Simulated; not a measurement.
# GeNH3 (singlet): correlated methods under varied settings at distance Ge1–H4 = 1.846 Å

Aim: run GeNH3 (singlet) at one geometry under a spread of methods and options, and see what each costs and gives.

Computed with an electronic-structure code, Gaussian basis. Level: the settings change from run to run.

16 further runs of the same task are left out: 1 for a mislabelled method, 11 that didn't finish, 4 set aside as unsound or not needed.

## (1) What is computed

The geometry derives from a PBE0/def2-TZVP stationary point (not a proven minimum). One bond is set to the value named and the two fragments are kept rigid. No spin-orbit coupling is included. The filled d shell of Ge may be among the frozen orbitals whatever the setting's name suggests; the logs give the count.

5 atoms, charge 0, spin multiplicity 1.

Atoms are counted from 1 here; the program's logs count them from 0.

Bond lengths: Ge1–N2 1.703 Å, Ge1–H3 1.543 Å, Ge1–H4 1.846 Å, N2–H5 1.020 Å. Angles: N2–Ge1–H3 128.8°, N2–Ge1–H4 117.8°, H3–Ge1–H4 113.4°, Ge1–N2–H5 110.9°.

## (2) BCCD(T)/cc-pVDZ

in.yaml reads:

```yaml
crystal:
  periodic: [false, false, false]
  atoms:
    - {symbol: Ge, position_ang: [0.000000, 0.016554, 0.268342]}
    - {symbol: N, position_ang: [0.000000, -0.125470, -1.429175]}
    - {symbol: H, position_ang: [0.000000, 1.295638, 1.130632]}
    - {symbol: H, position_ang: [0.000000, -1.538617, 1.262907]}
    - {symbol: H, position_ang: [0.000000, 0.793576, -1.872005]}
basis:
  gaussian: {orbitals: cc-pVDZ, point_charges: [{charge: -0.50, position_ang: [4.267, 0.220, -0.339]}]}
magnetization: {spin_polarized: false}
hamiltonian: {xc: {name: B3LYP}}
correlation: {method: bccd_t, electrons: outside_noble_gas}
accuracy: high
```

The run is started by

```
dft run in.yaml --threads 1 --pin off --events-out ev --progress --plain --max-ram 2393MiB
```

What it wrote, shortened:

```text
Functional definition: B3LYP
  name "B3LYP"
  cite "Stephens, Devlin, Chabalowski & Frisch, J. Phys. Chem. 98, 11623 (1994) doi:10.1021/j100096a001"
  cite "Becke, Phys. Rev. A 38, 3098 (1988) doi:10.1103/PhysRevA.38.3098"
  cite "Lee, Yang & Parr, Phys. Rev. B 37, 785 (1988) doi:10.1103/PhysRevB.37.785"
  cite "Vosko, Wilk & Nusair, Can. J. Phys. 58, 1200 (1980) doi:10.1139/p80-159"
[...]
1216 factors; integrals over basis functions are off by at most 4.8e-9 eV
[...]
mean field -58055.28613425 eV, -2133.4924141472 hartree, gradient 2.0e-8 eV, S^2 0.000000; 0 other end points of the search recorded, 0 dependent functions left out
15 core orbitals not correlated: weight in the atoms' cores, before any rotation towards them, 0.997 or more for the frozen orbitals, at most 0.003 for the correlated occupied ones
reference -57998.59705227 eV, -2131.4091288099 hartree; 6, 6 occupied and 35, 35 virtual orbitals, 1216 factors
second order -8.18405532 eV of doubles, -0.36034663 eV of singles
cycle   1  -8.13995224 eV  change    3.9e-1 eV  update   1.3e-1
[...]
cycle  25  -8.63900103 eV  change   2.4e-10 eV  update  5.4e-10
perturbative correction -0.36494941 eV, -0.0134116434 hartree
Total energy: -58007.60100271 eV, -2131.7400178855 hartree
```

Wall time 5.5 s (1 thread of Arm Neoverse V2, shared host).

From the report: correlation -9.0040 eV; largest double amplitude 0.14.

## (3) BCCD(T) on RHF/cc-pVDZ

in.yaml: that of step 2 with these lines changed.

```diff
@@ -9,6 +9,5 @@
 basis:
-  gaussian: {orbitals: cc-pVDZ, point_charges: [{charge: -0.50, position_ang: [4.267, 0.220, -0.339]}]}
+  gaussian: {orbitals: cc-pVDZ}
 magnetization: {spin_polarized: false}
-hamiltonian: {xc: {name: B3LYP}}
-correlation: {method: bccd_t, electrons: outside_noble_gas}
-accuracy: high
+correlation: {method: bccd_t, electrons: valence}
+scf: {lower_state_search: light}
```

The command is unchanged.

What it wrote, shortened:

```text
Functional definition: HF
  name "HF"
  cite "Fock, Z. Phys. 61, 126 (1930) doi:10.1007/BF01340294"
  parent pbe
[...]
594 factors; integrals over basis functions are off by at most 1.1e-3 eV
[...]
mean field -57999.17176227 eV, -2131.4302490127 hartree, gradient 3.7e-6 eV, S^2 0.000000; 0 other end points of the search recorded, 0 dependent functions left out; unrestricted orbitals would lower it
10 core orbitals not correlated: weight in the atoms' cores, before any rotation towards them, 1.000 or more for the frozen orbitals, at most 0.000 for the correlated occupied ones
reference -57999.17176227 eV, -2131.4302490127 hartree; 11, 11 occupied and 35, 35 virtual orbitals, 594 factors
second order -8.16802751 eV of doubles, -0.00000000 eV of singles
cycle   1  -8.26616672 eV  change   -9.8e-2 eV  update   1.1e-1
[...]
cycle  10  -8.71696096 eV  change    6.3e-6 eV  update   2.6e-5
perturbative correction -0.40209318 eV, -0.0147766519 hartree
Total energy: -58008.29081641 eV, -2131.7653680714 hartree
```

Run time: 1.2 s. Hardware: 1 thread of Arm Neoverse V2, shared host.

From the report: correlation -9.1191 eV; largest double amplitude 0.14.

## (4) MP2 on UHF/cc-pVDZ

in.yaml: that of step 3 with these lines changed.

```diff
@@ -9,5 +9,5 @@
 basis:
-  gaussian: {orbitals: cc-pVDZ}
-magnetization: {spin_polarized: false}
-correlation: {method: bccd_t, electrons: valence}
-scf: {lower_state_search: light}
+  gaussian: {orbitals: cc-pVDZ, fitting: {mean_field: def2-universal-jkfit}}
+magnetization: {spin_polarized: true, initial_magnetization: 0}
+correlation: {method: mp2, electrons: outside_noble_gas}
+output: {forces: true}
```

Launched as before.

What it wrote, shortened:

```text
Functional definition: HF
  name "HF"
  cite "Fock, Z. Phys. 61, 126 (1930) doi:10.1007/BF01340294"
  parent pbe
[...]
397 factors; integrals over basis functions are off by at most 4.9e-1 eV
[...]
mean field -57999.31721431 eV, -2131.4355942768 hartree, gradient 2.3e-6 eV, S^2 0.441263; 7 other end points of the search recorded, 0 dependent functions left out
15 core orbitals not correlated: weight in the atoms' cores, before any rotation towards them, 0.995 or more for the frozen orbitals, at most 0.004 for the correlated occupied ones
reference -57999.31721431 eV, -2131.4355942768 hartree; 6, 6 occupied and 35, 35 virtual orbitals, 397 factors
second order -6.80366626 eV of doubles, -0.00000000 eV of singles
[...]
Total energy: -58006.12088057 eV, -2131.6856244002 hartree
Atom 0 at     0.000000     0.016554     0.268342 Å, force     0.000000    -2.510900    -0.849277 eV/Å
Atom 1 at     0.000000    -0.125470    -1.429175 Å, force    -0.000000    -0.582212     2.147254 eV/Å
Atom 2 at     0.000000     1.295638     1.130632 Å, force    -0.000000    -0.105688     0.339800 eV/Å
Atom 3 at     0.000000    -1.538617     1.262907 Å, force     0.000000     2.730865    -1.609892 eV/Å
Atom 4 at     0.000000     0.793576    -1.872005 Å, force     0.000000     0.467934    -0.027884 eV/Å
Dipole moment:     0.000000     0.373960     0.655227 e Å
```

It took 2.3 s on 1 thread of Arm Neoverse V2, shared host.

From the report: ⟨S²⟩ of the determinant 0.441 (pure singlet: 0.00).

## (5) CASSCF(10,6)/cc-pVDZ

in.yaml: that of step 4 with these lines changed.

```diff
@@ -9,5 +9,4 @@
 basis:
-  gaussian: {orbitals: cc-pVDZ, fitting: {mean_field: def2-universal-jkfit}}
-magnetization: {spin_polarized: true, initial_magnetization: 0}
-correlation: {method: mp2, electrons: outside_noble_gas}
-output: {forces: true}
+  gaussian: {orbitals: cc-pVDZ}
+correlation: {active_space: {window: {electrons: 10, orbitals: 6}, states: [{multiplicity: 1, weights: [1, 1, 1]}]}}
+accuracy: high
```

The command is unchanged.

What it wrote:

```text
Functional definition: HF
  name "HF"
  cite "Fock, Z. Phys. 61, 126 (1930) doi:10.1007/BF01340294"
  parent pbe
  exchange = exact_x
  correlation = 0
1217 factors; integrals over basis functions are off by at most 4.8e-9 eV
mean field evaluation 1: about -57995.2627 eV, gradient 3.9e1 eV
mean field evaluation 2: about -57995.2980 eV, gradient 3.9e1 eV
mean field evaluation 4: about -57999.1191 eV, gradient 2.7e0 eV
mean field evaluation 8: about -57999.1716 eV, gradient 1.5e-1 eV
mean field -57999.17199367 eV, -2131.4302575165 hartree, gradient 3.3e-8 eV, S^2 0.000000; 0 other end points of the search recorded, 0 dependent functions left out
reference -57999.17199367 eV, -2131.4302575165 hartree; 21, 21 occupied and 35, 35 virtual orbitals, 1217 factors
state -57999.73847363 eV, -2131.4510752710 hartree
state -57995.70627984 eV, -2131.3028948825 hartree
state -57993.07349273 eV, -2131.2061417406 hartree
Total energy: -57996.17274873 eV, -2131.3200372980 hartree
```

Wall time 8 s (1 thread of Arm Neoverse V2, shared host).

From the report: 36 determinants; active occupations (of the averaged states) 2.00, 2.00, 2.00, 1.67, 1.66, 0.67.

## (6) MP2 on UHF/def2-mTZVP

in.yaml: that of step 5 with these lines changed.

```diff
@@ -9,4 +9,5 @@
 basis:
-  gaussian: {orbitals: cc-pVDZ}
-correlation: {active_space: {window: {electrons: 10, orbitals: 6}, states: [{multiplicity: 1, weights: [1, 1, 1]}]}}
+  gaussian: {orbitals: def2-mTZVP, fitting: {mean_field: def2-universal-jkfit}}
+magnetization: {spin_polarized: true, initial_magnetization: 0}
+correlation: {method: mp2, electrons: outside_noble_gas}
 accuracy: high
```

Same command.

What it wrote, shortened:

```text
Functional definition: HF
  name "HF"
  cite "Fock, Z. Phys. 61, 126 (1930) doi:10.1007/BF01340294"
  parent pbe
[...]
397 factors; integrals over basis functions are off by at most 9.7e-1 eV
[...]
mean field -58000.40965311 eV, -2131.4757406619 hartree, gradient 2.4e-8 eV, S^2 0.433990; 8 other end points of the search recorded, 0 dependent functions left out
15 core orbitals not correlated: weight in the atoms' cores, before any rotation towards them, 0.995 or more for the frozen orbitals, at most 0.005 for the correlated occupied ones
reference -58000.40965311 eV, -2131.4757406619 hartree; 6, 6 occupied and 43, 43 virtual orbitals, 397 factors
second order -6.69452737 eV of doubles, -0.00000000 eV of singles
Total energy: -58007.10418047 eV, -2131.7217600050 hartree
```

Run time: 2.9 s. Hardware: 1 thread of Arm Neoverse V2, shared host.

From the report: ⟨S²⟩ of the determinant 0.434 (pure singlet: 0.00).

## (7) BCCD on UHF/cc-pVDZ

in.yaml: that of step 6 with these lines changed.

```diff
@@ -9,5 +9,7 @@
 basis:
-  gaussian: {orbitals: def2-mTZVP, fitting: {mean_field: def2-universal-jkfit}}
+  gaussian: {orbitals: cc-pVDZ}
 magnetization: {spin_polarized: true, initial_magnetization: 0}
-correlation: {method: mp2, electrons: outside_noble_gas}
+correlation: {method: bccd, electrons: outside_noble_gas}
 accuracy: high
+scf: {omitted_lower_state_checks: [cluster_reference]}
+output: {forces: true}
```

Launched as before.

What it wrote, shortened:

```text
Functional definition: HF
  name "HF"
  cite "Fock, Z. Phys. 61, 126 (1930) doi:10.1007/BF01340294"
  parent pbe
[...]
1217 factors; integrals over basis functions are off by at most 4.8e-9 eV
[...]
mean field -57999.31866681 eV, -2131.4356476551 hartree, gradient 2.1e-8 eV, S^2 0.441226; 7 other end points of the search recorded, 0 dependent functions left out
15 core orbitals not correlated: weight in the atoms' cores, before any rotation towards them, 0.995 or more for the frozen orbitals, at most 0.004 for the correlated occupied ones
reference -57999.31866681 eV, -2131.4356476551 hartree; 6, 6 occupied and 35, 35 virtual orbitals, 1217 factors
second order -6.81001949 eV of doubles, -0.00000000 eV of singles
cycle   1  -7.34575900 eV  change   -5.4e-1 eV  update   1.1e-1
[...]
cycle  30  -8.05237040 eV  change    1.2e-9 eV  update  7.2e-10
[...]
Total energy: -58007.37103721 eV, -2131.7315668093 hartree
Atom 0 at     0.000000     0.016554     0.268342 Å, force     0.000000    -2.241703     2.097938 eV/Å
Atom 1 at     0.000000    -0.125470    -1.429175 Å, force     0.000000    -0.662749    -0.499143 eV/Å
Atom 2 at     0.000000     1.295638     1.130632 Å, force    -0.000000    -0.020147     0.144762 eV/Å
Atom 3 at     0.000000    -1.538617     1.262907 Å, force    -0.000000     2.465444    -1.576060 eV/Å
Atom 4 at     0.000000     0.793576    -1.872005 Å, force    -0.000000     0.459155    -0.167496 eV/Å
Dipole moment:    -0.000000     0.359454     0.345092 e Å
Checks for a lower state left out: cluster_reference
```

It took 16 s on 1 thread of Arm Neoverse V2, shared host; peak memory 0.37 GiB.

From the report: ⟨S²⟩ of the determinant 0.441 (pure singlet: 0.00); correlation -8.0524 eV; largest double amplitude 0.14.

## (8) The runs in one table

| level | correlated | functions | energy (eV) | time |
| --- | --- | --- | --- | --- |
| BCCD(T)/cc-pVDZ (beside a point charge, on B3LYP orbitals) | outside noble gas | 56 | -58007.6010 | 5.5 s |
| BCCD(T) on RHF/cc-pVDZ | valence | 56 | -58008.2908 | 1.2 s |
| MP2 on UHF/cc-pVDZ | outside noble gas | 56 | -58006.1209 | 2.3 s |
| CASSCF(10,6)/cc-pVDZ (mean of several states) |  | 56 | -57996.1727 | 8 s |
| MP2 on UHF/def2-mTZVP | outside noble gas | 64 | -58007.1042 | 2.9 s |
| BCCD on UHF/cc-pVDZ | outside noble gas | 56 | -58007.3710 | 16 s |

## (9) What came out

```
quantity                          value
    runs                              6
quickest  BCCD(T) on RHF/cc-pVDZ, 1.2 s
 slowest      BCCD on UHF/cc-pVDZ, 16 s
```

Total energies in different bases, with other cores or another treatment of relativity can't be set against each other. BCCD on UHF/cc-pVDZ took 13 times as long as BCCD(T) on RHF/cc-pVDZ; the jobs differ in more than the method.
